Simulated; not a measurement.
**ZrSi+ (sextet): trial inputs and their diagnosis at distance Zr1–Si2 = 3.469 Å**

3 inputs are run for ZrSi+ (sextet) as typed; the log has to tell whether the result can be used and what must change.

Method: the settings change from run to run; program: unnamed code, Gaussian basis.

45 further runs of the same task are left out: 30 for a known fault of the program, 12 that didn't finish, 3 set aside as unsound or not needed.

## (1) The geometry

The geometry derives from a PBE0/def2-TZVP stationary point (not a proven minimum). One bond is set to the value named and the two fragments are kept rigid. No spin-orbit coupling is included. Elements past krypton take def2 core potentials.

2 atoms, charge 1, spin multiplicity 6.

Atoms are counted from 1 here; the program's logs count them from 0.

Bond lengths: Zr1–Si2 3.469 Å.

## (2) Input 1

in.yaml reads:

```yaml
crystal:
  periodic: [false, false, false]
  atoms:
    - {symbol: Zr, position_ang: [0.000000, 0.000000, 0.000000]}
    - {symbol: Si, position_ang: [0.000000, 0.000000, 3.469000]}
basis:
  gaussian: {orbitals: def2-SVP}
total_charge: 1
correlation: {method: sc_nevpt2, electrons: outside_noble_gas, active_space: {window: {electrons: 7, orbitals: 7}}}
accuracy: high
magnetization: {spin_polarized: true, initial_magnetization: 5}
```

Command:

```bash
dft run in.yaml --threads 1 --pin off --events-out ev --progress --plain --max-ram 2393MiB
```

Standard output:

```text
Error: invalid value for `correlation.active_space`: it starts from restricted Hartree–Fock orbitals; set hamiltonian.xc: hf without magnetization.spin_polarized
```

Wall time 0.03 s (1 thread of Arm Neoverse V1, shared host).

What is wrong: The run was refused. An active space is asked on unrestricted orbitals. Cure: drop spin_polarized: true.

## (3) Input 2

in.yaml reads:

```yaml
crystal:
  periodic: [false, false, false]
  atoms:
    - {symbol: Zr, position_ang: [0.000000, 0.000000, 0.000000]}
    - {symbol: Si, position_ang: [0.000000, 0.000000, 3.469000]}
basis:
  gaussian: {orbitals: def2-SVP}
total_charge: 1
magnetization: {spin_polarized: false, initial_magnetization: 5}
correlation: {method: mrci, electrons: valence}
output: {forces: true}
```

The command is unchanged.

Standard output:

```text
Error: YAML parse error: error: line 10 column 23: unknown variant `mrci`, expected one of mp2, rpa, ccsd, ccsd_t, bccd, bccd_t, ccsdt, ccsdt_q, ccsdt_q_b, ccsdtq, fci, sc_nevpt2, fic_nevpt4_sd, fic_mrcisd_q, fic_mrcisd_q_relaxed
  --> <input>:10:23
   |
 8 | total_charge: 1
 9 | magnetization: {spin_polarized: false, initial_magnetization: 5}
10 | correlation: {method: mrci, electrons: valence}
   |                       ^ unknown variant `mrci`, expected one of mp2, rpa, ccsd, ccsd_t, bccd, bccd_t, ccsdt, ccsdt_q, ccsdt_q_b, ccsdtq, fci, sc_nevpt2, fic_nevpt4_sd, fic_mrcisd_q, fic_mrcisd_q_relaxed
11 | output: {forces: true}
   |
```

Wall time 0.03 s (1 thread of Arm Neoverse V1, shared host).

What is wrong: The run was refused. The method's name isn't one that the program knows. Cure: name one from the list in the message.

## (4) Input 3

in.yaml reads:

```yaml
crystal:
  periodic: [false, false, false]
  atoms:
    - {symbol: Zr, position_ang: [0.000000, 0.000000, 0.000000]}
    - {symbol: Si, position_ang: [0.000000, 0.000000, 6.555369]}
basis:
  gaussian: {orbitals: def2-SVP}
total_charge: 1
magnetization: {spin_polarized: false, initial_magnetization: 5}
correlation: {active_space: {ras: {orbitals: [1, 5, 34], electrons: 7, max_holes: 2, max_particles: 2}, fixed_orbitals: true}}
scf: {lower_state_search: off}
output: {forces: true}
```

The command is unchanged.

Standard output, shortened:

```text
Functional definition: HF
  name "HF"
  cite "Fock, Z. Phys. 61, 126 (1930) doi:10.1007/BF01340294"
  parent pbe
[...]
496 factors; integrals over basis functions are off by at most 1.8e-4 eV
[...]
mean field -9115.50648310 eV, -334.9886845418 hartree, gradient 1.4e-11 eV, S^2 8.750000; 1 other end points of the search recorded, 0 dependent functions left out
reference -9115.50648310 eV, -334.9886845418 hartree; 15, 10 occupied and 34, 39 virtual orbitals, 496 factors
state -9117.53064305 eV, -335.0630710478 hartree
[...]
Total energy: -9117.53064305 eV, -335.0630710478 hartree
Atom 0 at     0.000000     0.000000     0.000000 Å, force     0.000000     0.000000     0.038313 eV/Å
Atom 1 at     0.000000     0.000000     6.555369 Å, force    -0.000000    -0.000000    -0.038313 eV/Å
Dipole moment:     0.000000    -0.000022    -1.581181 e Å
Checks for a lower state left out: starts, cluster_reference, orbital_swaps, neighbouring_geometries, increment
```

Wall time 8 s (1 thread of Arm Neoverse V1, shared host).

What is wrong: The run converged, which proves nothing about the input. The coordinates are scaled by the bohr-ångström factor. The shortest distance is 6.56 Å, against 3.47 Å in the geometry of step 1. Its energy belongs to another geometry. Cure: restore the coordinates in ångström.

## (5) Summary

```tsv
input	level	ended	cause	time
1	NEVPT2(7,7)/def2-SVP	refused	an active space is asked on unrestricted orbitals	0.03 s
2	'mrci'/def2-SVP	refused	the method's name isn't one that the program knows	0.03 s
3	CISD/def2-SVP	converged	the coordinates are scaled by the bohr-ångström factor	8 s
```

2 refused, 1 converged. The input that converges on a wrong geometry or spin is the dangerous one: no error points at it, so geometry and ⟨S²⟩ have to be checked.
